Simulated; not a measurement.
**FH3MoO3S: one molecule under many settings**

Aim: run FH3MoO3S under a spread of inputs, and see what each costs and gives.

Program: an electronic-structure code, Gaussian basis. Level of theory: the settings change from run to run. These are calculated values, not measurements.

## Step 1: The relaxed structure

The structure was relaxed beforehand with PBE0-D4 in a triple-zeta def2 set. Mo takes a core potential in def2 sets; no spin-orbit term is included.

9 atoms, charge 0, spin multiplicity 1.

Atoms are counted from 1 here; the program's logs count them from 0.

Bond lengths: O1–Mo2 1.879 Å, O1–H7 0.963 Å, Mo2–O3 1.850 Å, Mo2–O4 1.879 Å, Mo2–F5 1.909 Å, Mo2–S6 2.087 Å, O3–H8 0.963 Å, O4–H9 0.963 Å. Angles: Mo2–O1–H7 116.0°, O1–Mo2–O3 90.7°, O1–Mo2–O4 138.3°, O1–Mo2–F5 80.7°, O1–Mo2–S6 110.1°, O3–Mo2–O4 90.6°, O3–Mo2–F5 154.9°, O3–Mo2–S6 103.3°, O4–Mo2–F5 80.7°, O4–Mo2–S6 110.1°, F5–Mo2–S6 101.8°, Mo2–O3–H8 124.2°, Mo2–O4–H9 115.9°.

## Step 2: rPW86-PBE/def2-TZVP

Set apart from the defaults: finite nuclei, a point charge of 1.00 e beside it, rVV10 dispersion, high accuracy.

The input, in.yaml:

```yaml
crystal:
  periodic: [false, false, false]
  atoms:
    - {symbol: O, position_ang: [1.556286, -0.255979, 0.858567]}
    - {symbol: Mo, position_ang: [-0.112840, 0.263703, 0.170534]}
    - {symbol: O, position_ang: [-0.962353, -1.012948, 1.205218]}
    - {symbol: O, position_ang: [-1.220321, -0.151947, -1.289242]}
    - {symbol: F, position_ang: [1.008477, 0.871334, -1.250285]}
    - {symbol: S, position_ang: [-0.715053, 2.064299, 1.036635]}
    - {symbol: H, position_ang: [2.325615, 0.007983, 0.343436]}
    - {symbol: H, position_ang: [-0.889763, -1.962315, 1.061198]}
    - {symbol: H, position_ang: [-0.901648, 0.129469, -2.153060]}
basis:
  gaussian: {orbitals: def2-TZVP, nuclear_model: gaussian, point_charges: [{charge: 1.00, position_ang: [5.896, 0.911, -0.631]}]}
hamiltonian: {xc: {name: rPW86-PBE}, dispersion: rvv10}
accuracy: high
```

On the command line:

```bash
> dft run in.yaml --threads 4 --pin off --events-out ev --progress --plain --max-ram 11315MiB
```

Standard output:

```text
Functional definition: rPW86-PBE+rVV10
  name "rPW86-PBE+rVV10"
  cite "Murray, Lee & Langreth, J. Chem. Theory Comput. 5, 2754 (2009) doi:10.1021/ct900365q"
  cite "Perdew, Burke & Ernzerhof, Phys. Rev. Lett. 77, 3865 (1996) doi:10.1103/PhysRevLett.77.3865"
  cite "Vydrov & Van Voorhis, J. Chem. Phys. 133, 244103 (2010) doi:10.1063/1.3521275"
  cite "Sabatini, Gorni & de Gironcoli, Phys. Rev. B 87, 041108(R) (2013) doi:10.1103/PhysRevB.87.041108"
  parent "pbe"
  exchange = rpw86_x
  correlation = pbe_c + rvv10(6.3, 0.0093)
3939 factors; integrals over basis functions are off by at most 2.6e-8 eV
mean field evaluation 1: about -21607.1991 eV, gradient 1.2e2 eV
mean field evaluation 2: about -21273.5301 eV, gradient 3.8e2 eV
mean field evaluation 4: about -21592.8214 eV, gradient 1.3e2 eV
mean field evaluation 8: about -21630.4532 eV, gradient 5.9e0 eV
mean field evaluation 16: about -21630.5190 eV, gradient 9.4e-3 eV
mean field evaluation 32: about -21630.5190 eV, gradient 1.6e-8 eV
mean field -21630.51896873 eV, -794.9069104083 hartree, gradient 1.9e-8 eV, S^2 0.000000; 0 other end points of the search recorded, 0 dependent functions left out
reference -21630.51898843 eV, -794.9069111324 hartree; 33, 33 occupied and 186, 186 virtual orbitals, 3939 factors
Total energy: -21630.51898843 eV, -794.9069111324 hartree
```

It took 41 s on 4 threads of Arm Neoverse V2, shared host; peak memory 1.4 GiB.

## Step 3: PBE-QIDH/ANO-RCC-VTZP

in.yaml: that of step 2 with these lines changed.

```diff
@@ -13,4 +13,3 @@
 basis:
-  gaussian: {orbitals: def2-TZVP, nuclear_model: gaussian, point_charges: [{charge: 1.00, position_ang: [5.896, 0.911, -0.631]}]}
-hamiltonian: {xc: {name: rPW86-PBE}, dispersion: rvv10}
-accuracy: high
+  gaussian: {orbitals: ANO-RCC-VTZP}
+hamiltonian: {xc: {name: PBE-QIDH}}
```

Same command.

Standard output, shortened:

```text
Functional definition: PBE-QIDH
  name "PBE-QIDH"
  cite "Brémond, Sancho-García, Pérez-Jiménez & Adamo, J. Chem. Phys. 141, 031101 (2014) doi:10.1063/1.4890314"
  cite "Perdew, Burke & Ernzerhof, Phys. Rev. Lett. 77, 3865 (1996) doi:10.1103/PhysRevLett.77.3865"
[...]
1704 factors; integrals over basis functions are off by at most 9.1e-4 eV
[...]
mean field -129895.68667699 eV, -4773.5784389206 hartree, gradient 9.3e-6 eV, S^2 0.000000; 0 other end points of the search recorded, 0 dependent functions left out
23 core orbitals not correlated: weight in the atoms' cores, before any rotation towards them, 1.000 or more for the frozen orbitals, at most 0.000 for the correlated occupied ones
reference -129895.68669972 eV, -4773.5784397560 hartree; 24, 24 occupied and 217, 217 virtual orbitals, 1704 factors
second order -56.20195203 eV of doubles, -0.00000000 eV of singles
Total energy: -129914.42068373 eV, -4774.2669009700 hartree
Relativity: scalar
```

Run time: 29 s. Hardware: 4 threads of Arm Neoverse V2, shared host; peak memory 1.1 GiB.

## Step 4: PBE0-DH/STO-3G

in.yaml: that of step 3 with these lines changed.

```diff
@@ -13,3 +13,4 @@
 basis:
-  gaussian: {orbitals: ANO-RCC-VTZP}
-hamiltonian: {xc: {name: PBE-QIDH}}
+  gaussian: {orbitals: STO-3G}
+hamiltonian: {xc: {name: PBE0-DH}}
+output: {forces: true}
```

Launched as before.

Standard output, shortened:

```text
Functional definition: PBE0-DH
  name "PBE0-DH"
  cite "Brémond & Adamo, J. Chem. Phys. 135, 024106 (2011) doi:10.1063/1.3604569"
  cite "Perdew, Burke & Ernzerhof, Phys. Rev. Lett. 77, 3865 (1996) doi:10.1103/PhysRevLett.77.3865"
[...]
772 factors; integrals over basis functions are off by at most 2.5e-4 eV
[...]
mean field -126630.65830098 eV, -4653.5908592180 hartree, gradient 9.5e-6 eV, S^2 0.000000; 0 other end points of the search recorded, 0 dependent functions left out
23 core orbitals not correlated: weight in the atoms' cores, before any rotation towards them, 1.000 or more for the frozen orbitals, at most 0.000 for the correlated occupied ones
reference -126630.65831270 eV, -4653.5908596486 hartree; 24, 24 occupied and 12, 12 virtual orbitals, 772 factors
second order -18.51678940 eV of doubles, -0.00000000 eV of singles
[...]
Total energy: -126632.97291137 eV, -4653.6759195810 hartree
Atom 0 at     1.556286    -0.255979     0.858567 Å, force    -3.129267    -0.387396     1.025992 eV/Å
Atom 1 at    -0.112840     0.263703     0.170534 Å, force     0.792011     1.393886    -0.955581 eV/Å
Atom 2 at    -0.962353    -1.012948     1.205218 Å, force     0.515017     3.352201    -0.492167 eV/Å
Atom 3 at    -1.220321    -0.151947    -1.289242 Å, force    -0.229310    -0.497279     3.269103 eV/Å
Atom 4 at     1.008477     0.871334    -1.250285 Å, force    -1.743093    -1.215805     2.193948 eV/Å
Atom 5 at    -0.715053     2.064299     1.036635 Å, force     0.603660    -1.684379    -0.862459 eV/Å
Atom 6 at     2.325615     0.007983     0.343436 Å, force     1.853928     0.739930    -1.520949 eV/Å
Atom 7 at    -0.889763    -1.962315     1.061198 Å, force     0.293556    -2.473096    -0.509511 eV/Å
Atom 8 at    -0.901648     0.129469    -2.153060 Å, force     1.043497     0.771938    -2.148375 eV/Å
Dipole moment:     0.205565    -0.357880    -0.282997 e Å
```

It took 3.4 s on 4 threads of Arm Neoverse V2, shared host.

Largest force 3.427 eV/Å, dipole 2.40 D.

## Step 5: PBE-QIDH/def2-SVPD

This run has multiplicity 3, a grid of angular degree 47.

in.yaml: that of step 4 with these lines changed.

```diff
@@ -13,4 +13,4 @@
 basis:
-  gaussian: {orbitals: STO-3G}
-hamiltonian: {xc: {name: PBE0-DH}}
-output: {forces: true}
+  gaussian: {orbitals: def2-SVPD, final_grid: {core_spheres: 20, valence_spheres: 16, degree: 47}}
+magnetization: {spin_polarized: true, initial_magnetization: 2}
+hamiltonian: {xc: {name: PBE-QIDH}}
```

The command is unchanged.

Standard output, shortened:

```text
Functional definition: PBE-QIDH
  name "PBE-QIDH"
  cite "Brémond, Sancho-García, Pérez-Jiménez & Adamo, J. Chem. Phys. 141, 031101 (2014) doi:10.1063/1.4890314"
  cite "Perdew, Burke & Ernzerhof, Phys. Rev. Lett. 77, 3865 (1996) doi:10.1103/PhysRevLett.77.3865"
[...]
1693 factors; integrals over basis functions are off by at most 1.1e-3 eV
[...]
mean field -21554.44308404 eV, -792.1111732123 hartree, gradient 7.5e-6 eV, S^2 2.012489; 8 other end points of the search recorded, 0 dependent functions left out
9 core orbitals not correlated: weight in the atoms' cores, before any rotation towards them, 1.000 or more for the frozen orbitals, at most 0.000 for the correlated occupied ones
reference -21554.44310224 eV, -792.1111738811 hartree; 25, 23 occupied and 143, 145 virtual orbitals, 1693 factors
second order -41.48074064 eV of doubles, -0.00000000 eV of singles
Total energy: -21568.27001579 eV, -792.6193035817 hartree
```

Wall time 58 s (4 threads of Arm Neoverse V2, shared host); peak memory 0.96 GiB.

⟨S²⟩ 2.012.

## Step 6: rPW86-PBE/def2-TZVPP

in.yaml: that of step 5 with these lines changed.

```diff
@@ -13,4 +13,3 @@
 basis:
-  gaussian: {orbitals: def2-SVPD, final_grid: {core_spheres: 20, valence_spheres: 16, degree: 47}}
-magnetization: {spin_polarized: true, initial_magnetization: 2}
-hamiltonian: {xc: {name: PBE-QIDH}}
+  gaussian: {orbitals: def2-TZVPP}
+hamiltonian: {xc: {name: rPW86-PBE}}
```

The command is unchanged.

Standard output:

```text
Functional definition: rPW86-PBE
  name "rPW86-PBE"
  cite "Murray, Lee & Langreth, J. Chem. Theory Comput. 5, 2754 (2009) doi:10.1021/ct900365q"
  cite "Perdew, Burke & Ernzerhof, Phys. Rev. Lett. 77, 3865 (1996) doi:10.1103/PhysRevLett.77.3865"
  parent pbe
  exchange = rpw86_x
  correlation = pbe_c
1369 factors; their error is unknown
mean field evaluation 1: about -21613.7823 eV, gradient 1.2e2 eV
mean field evaluation 2: about -21275.0761 eV, gradient 3.8e2 eV
mean field evaluation 4: about -21609.2433 eV, gradient 1.1e2 eV
mean field evaluation 8: about -21637.3582 eV, gradient 3.6e0 eV
mean field evaluation 16: about -21637.3741 eV, gradient 4.7e-2 eV
mean field -21637.37413744 eV, -795.1588332119 hartree, gradient 4.9e-5 eV, S^2 0.000000; 0 other end points of the search recorded, 0 dependent functions left out
reference -21637.37429314 eV, -795.1588389339 hartree; 33, 33 occupied and 231, 231 virtual orbitals, 1369 factors
Total energy: -21637.37429314 eV, -795.1588389339 hartree
```

It took 7.5 s on 4 threads of Arm Neoverse V2, shared host; peak memory 0.45 GiB.

## Step 7: RPA/def2-TZVPD

Set apart from the defaults: unrestricted orbitals.

in.yaml: that of step 6 with these lines changed.

```diff
@@ -13,3 +13,5 @@
 basis:
-  gaussian: {orbitals: def2-TZVPP}
-hamiltonian: {xc: {name: rPW86-PBE}}
+  gaussian: {orbitals: def2-TZVPD}
+magnetization: {spin_polarized: true, initial_magnetization: 0}
+hamiltonian: {xc: {name: r2SCAN}}
+correlation: {method: rpa}
```

Same command.

Standard output, shortened:

```text
Functional definition: r2SCAN
  name "r2SCAN"
  cite "Furness, Kaplan, Ning, Perdew & Sun, J. Phys. Chem. Lett. 11, 8208 (2020) doi:10.1021/acs.jpclett.0c02405"
  cite "Furness, Kaplan, Ning, Perdew & Sun, J. Phys. Chem. Lett. 11, 9248 (2020) doi:10.1021/acs.jpclett.0c03077"
  parent r2scan
[...]
1864 factors; integrals over basis functions are off by at most 1.1e-3 eV
[...]
mean field -21604.63803338 eV, -793.9558035771 hartree, gradient 7.9e-7 eV, S^2 0.000000; 0 other end points of the search recorded, 0 dependent functions left out
9 core orbitals not correlated: weight in the atoms' cores, before any rotation towards them, 1.000 or more for the frozen orbitals, at most 0.000 for the correlated occupied ones
reference -21524.04299203 eV, -790.9939904366 hartree; 24, 24 occupied and 240, 240 virtual orbitals, 1864 factors
Total energy: -21588.26223413 eV, -793.3540040547 hartree
```

Run time: 33 s. Hardware: 4 threads of Arm Neoverse V2, shared host; peak memory 1.3 GiB.

⟨S²⟩ 0.000.

## Step 8: wB97M-V/def2-mTZVP

Options: charge +1, multiplicity 2, restricted open-shell orbitals, atoms shaken by 0.15 Å.

The input, in.yaml:

```yaml
crystal:
  periodic: [false, false, false]
  atoms:
    - {symbol: O, position_ang: [1.355099, -0.077874, 0.832403]}
    - {symbol: Mo, position_ang: [-0.109816, 0.619277, 0.144796]}
    - {symbol: O, position_ang: [-0.976781, -1.060165, 1.125795]}
    - {symbol: O, position_ang: [-1.237133, 0.002836, -1.573225]}
    - {symbol: F, position_ang: [1.111967, 0.981972, -1.115824]}
    - {symbol: S, position_ang: [-0.851929, 2.228234, 1.153917]}
    - {symbol: H, position_ang: [2.441448, -0.056648, 0.281430]}
    - {symbol: H, position_ang: [-1.085046, -2.119851, 1.230509]}
    - {symbol: H, position_ang: [-0.868354, -0.219401, -2.264209]}
basis:
  gaussian: {orbitals: def2-mTZVP}
total_charge: 1
magnetization: {spin_polarized: false, initial_magnetization: 1}
hamiltonian: {xc: {name: wB97M-V}}
output: {forces: true}
```

The command is unchanged.

Standard output, shortened:

```text
Functional definition: wB97M-V
  name "wB97M-V"
  cite "Mardirossian & Head-Gordon, J. Chem. Phys. 144, 214110 (2016) doi:10.1063/1.4952647"
  cite "Becke, J. Chem. Phys. 107, 8554 (1997) doi:10.1063/1.475007"
  cite "Vydrov & Van Voorhis, J. Chem. Phys. 133, 244103 (2010) doi:10.1063/1.3521275"
  # Of w^i u^j: cxij and so on, Table III.
[...]
  gx(w, u) = 1 - cx + cx01*u + cx10*w
  gss(w, u) = css00 + css04*u^4 + css10*w + css20*w^2 + css43*w^4*u^3
  gos(w, u) = cos00 + cos10*w + (cos20 + cos21*u)*w^2 + (cos60 + cos61*u)*w^6
[...]
      + integral(e_c_pw_mod_opposite_spin*gos(b97_w_opposite, b97_u_opposite)) + vv10(b, c)
1279 factors; their error is unknown
408 factors; integrals over basis functions are off by at most 1.1e-5 eV
[...]
Total energy: -21585.61209476 eV, -793.2566132290 hartree
Atom 0 at     1.355099    -0.077874     0.832403 Å, force     6.473960    -0.569682     0.294601 eV/Å
Atom 1 at    -0.109816     0.619277     0.144796 Å, force    -3.154378    -3.845211    -4.977291 eV/Å
Atom 2 at    -0.976781    -1.060165     1.125795 Å, force    -1.217191    -2.846697     0.535870 eV/Å
Atom 3 at    -1.237133     0.002836    -1.573225 Å, force    -5.319896     5.176559    15.467532 eV/Å
Atom 4 at     1.111967     0.981972    -1.115824 Å, force     1.015430     2.073705    -2.194484 eV/Å
Atom 5 at    -0.851929     2.228234     1.153917 Å, force    -0.176351     1.056257     0.585822 eV/Å
Atom 6 at     2.441448    -0.056648     0.281430 Å, force    -4.843851    -0.203579     2.422949 eV/Å
Atom 7 at    -1.085046    -2.119851     1.230509 Å, force     0.584120     3.067705    -0.551265 eV/Å
Atom 8 at    -0.868354    -0.219401    -2.264209 Å, force     6.638156    -3.909057   -11.583734 eV/Å
Dipole moment:     0.249871    -0.813537     0.414969 e Å
```

Wall time 93 s (4 threads of Arm Neoverse V2, shared host); peak memory 1.2 GiB.

Largest force 17.156 eV/Å.

## Step 9: rPW86-PBE/def2-TZVP

This run has finite nuclei, rVV10 dispersion.

The input, in.yaml:

```yaml
crystal:
  periodic: [false, false, false]
  atoms:
    - {symbol: O, position_ang: [1.556286, -0.255979, 0.858567]}
    - {symbol: Mo, position_ang: [-0.112840, 0.263703, 0.170534]}
    - {symbol: O, position_ang: [-0.962353, -1.012948, 1.205218]}
    - {symbol: O, position_ang: [-1.220321, -0.151947, -1.289242]}
    - {symbol: F, position_ang: [1.008477, 0.871334, -1.250285]}
    - {symbol: S, position_ang: [-0.715053, 2.064299, 1.036635]}
    - {symbol: H, position_ang: [2.325615, 0.007983, 0.343436]}
    - {symbol: H, position_ang: [-0.889763, -1.962315, 1.061198]}
    - {symbol: H, position_ang: [-0.901648, 0.129469, -2.153060]}
basis:
  gaussian: {orbitals: def2-TZVP, nuclear_model: gaussian}
hamiltonian: {xc: {name: rPW86-PBE}, dispersion: rvv10}
output: {forces: true}
```

The command is unchanged.

Standard output, shortened:

```text
Functional definition: rPW86-PBE+rVV10
  name "rPW86-PBE+rVV10"
  cite "Murray, Lee & Langreth, J. Chem. Theory Comput. 5, 2754 (2009) doi:10.1021/ct900365q"
  cite "Perdew, Burke & Ernzerhof, Phys. Rev. Lett. 77, 3865 (1996) doi:10.1103/PhysRevLett.77.3865"
  cite "Vydrov & Van Voorhis, J. Chem. Phys. 133, 244103 (2010) doi:10.1063/1.3521275"
  cite "Sabatini, Gorni & de Gironcoli, Phys. Rev. B 87, 041108(R) (2013) doi:10.1103/PhysRevB.87.041108"
  parent "pbe"
[...]
1310 factors; their error is unknown
[...]
mean field -21630.57503696 eV, -794.9089708781 hartree, gradient 3.5e-5 eV, S^2 0.000000; 0 other end points of the search recorded, 0 dependent functions left out
[...]
reference -21630.57518726 eV, -794.9089764015 hartree; 33, 33 occupied and 186, 186 virtual orbitals, 1310 factors
Total energy: -21630.57518726 eV, -794.9089764015 hartree
Atom 0 at     1.556286    -0.255979     0.858567 Å, force     0.556998    -0.426475     0.709161 eV/Å
Atom 1 at    -0.112840     0.263703     0.170534 Å, force     0.071737    -0.039731    -0.096476 eV/Å
Atom 2 at    -0.962353    -1.012948     1.205218 Å, force    -0.579597    -0.284444     0.736847 eV/Å
Atom 3 at    -1.220321    -0.151947    -1.289242 Å, force    -0.844533    -0.373560    -0.374789 eV/Å
Atom 4 at     1.008477     0.871334    -1.250285 Å, force     0.528170     0.317684    -0.667043 eV/Å
Atom 5 at    -0.715053     2.064299     1.036635 Å, force    -0.373647     1.105430     0.537069 eV/Å
Atom 6 at     2.325615     0.007983     0.343436 Å, force     0.486810     0.127294    -0.263891 eV/Å
Atom 7 at    -0.889763    -1.962315     1.061198 Å, force     0.014632    -0.566608    -0.048275 eV/Å
Atom 8 at    -0.901648     0.129469    -2.153060 Å, force     0.139431     0.140411    -0.532603 eV/Å
Dipole moment:     0.135210    -0.427794    -0.195518 e Å
```

Wall time 9.5 s (4 threads of Arm Neoverse V2, shared host); peak memory 0.39 GiB.

Largest force 1.285 eV/Å, dipole 2.35 D.

## Step 10: PBE/def2-SVPD

Options: charge -1, multiplicity 2, restricted open-shell orbitals, D3(BJ) with three-body dispersion, the search for lower states set to light.

in.yaml: that of step 9 with these lines changed.

```diff
@@ -13,4 +13,7 @@
 basis:
-  gaussian: {orbitals: def2-TZVP, nuclear_model: gaussian}
-hamiltonian: {xc: {name: rPW86-PBE}, dispersion: rvv10}
+  gaussian: {orbitals: def2-SVPD}
+total_charge: -1
+magnetization: {spin_polarized: false, initial_magnetization: 1}
+hamiltonian: {xc: {name: PBE}, dispersion: d3bjatm}
+scf: {lower_state_search: light}
 output: {forces: true}
```

The command is unchanged.

Standard output, shortened:

```text
Functional definition: PBE
  name "PBE"
  cite "Perdew, Burke & Ernzerhof, Phys. Rev. Lett. 77, 3865 (1996) doi:10.1103/PhysRevLett.77.3865"
  parent pbe
[...]
1508 factors; their error is unknown
[...]
mean field -21582.87012659 eV, -793.1558477574 hartree, gradient 8.1e-6 eV, S^2 0.750000; 8 other end points of the search recorded, 0 dependent functions left out
[...]
reference -21582.87017638 eV, -793.1558495872 hartree; 34, 33 occupied and 143, 144 virtual orbitals, 1508 factors
Total energy: -21583.11609612 eV, -793.1648869707 hartree
Atom 0 at     1.556286    -0.255979     0.858567 Å, force     1.306996    -1.568768     1.318794 eV/Å
Atom 1 at    -0.112840     0.263703     0.170534 Å, force     0.742199     2.200740    -0.860442 eV/Å
Atom 2 at    -0.962353    -1.012948     1.205218 Å, force    -1.429348    -2.301253     1.742086 eV/Å
Atom 3 at    -1.220321    -0.151947    -1.289242 Å, force    -1.673890    -1.456268    -0.987306 eV/Å
Atom 4 at     1.008477     0.871334    -1.250285 Å, force     1.217987     0.370459    -1.553117 eV/Å
Atom 5 at    -0.715053     2.064299     1.036635 Å, force    -0.830651     2.162945     1.178887 eV/Å
Atom 6 at     2.325615     0.007983     0.343436 Å, force     0.352650     0.436675    -0.419263 eV/Å
Atom 7 at    -0.889763    -1.962315     1.061198 Å, force    -0.022733    -0.281331     0.010115 eV/Å
Atom 8 at    -0.901648     0.129469    -2.153060 Å, force     0.336789     0.436801    -0.429754 eV/Å
Dipole moment:     0.246791    -0.495286    -0.343222 e Å
```

Wall time 18 s (4 threads of Arm Neoverse V2, shared host); peak memory 0.41 GiB.

Largest force 3.221 eV/Å.

## Step 11: All runs side by side

```
                level  charge  multiplicity               geometry  functions  energy (eV)   time
  rPW86-PBE/def2-TZVP       0             1  relaxed, point charge        219   -21630.519   41 s
PBE-QIDH/ANO-RCC-VTZP       0             1                relaxed        264  -129914.421   29 s
       PBE0-DH/STO-3G       0             1                relaxed         59  -126632.973  3.4 s
   PBE-QIDH/def2-SVPD       0             3                relaxed        177   -21568.270   58 s
 rPW86-PBE/def2-TZVPP       0             1                relaxed        264   -21637.374  7.5 s
       RPA/def2-TZVPD       0             1                relaxed        273   -21588.262   33 s
   wB97M-V/def2-mTZVP       1             2                 shaken        155   -21585.612   93 s
  rPW86-PBE/def2-TZVP       0             1                relaxed        219   -21630.575  9.5 s
        PBE/def2-SVPD      -1             2                relaxed        177   -21583.116   18 s
```

## Step 12: Outcome

| quantity | value |
| --- | --- |
| runs | 9 |
| quickest | PBE0-DH/STO-3G, 3.4 s |
| slowest | wB97M-V/def2-mTZVP, 93 s |
| spread of total energies, same state and geometry | 108326.2 eV |
| dipole, same state and geometry | 2.35 to 2.40 D |

Run time spans a factor of 27, from PBE0-DH/STO-3G to wB97M-V/def2-mTZVP. The jobs differ in tasks and options as well as level. Total energies at one charge and spin differ by 108326 eV between levels, so only differences within one level mean anything. Some of these runs are scalar-relativistic and others not, which shifts the totals of all-electron atoms past neon by several eV an atom and more; core potentials, where a basis has them, take the core out of the total altogether. At the PBE0-D4/def2-TZVP geometry and in the same state, the sound runs without point charges leave forces up to 3.43 eV/Å (PBE0-DH/STO-3G).
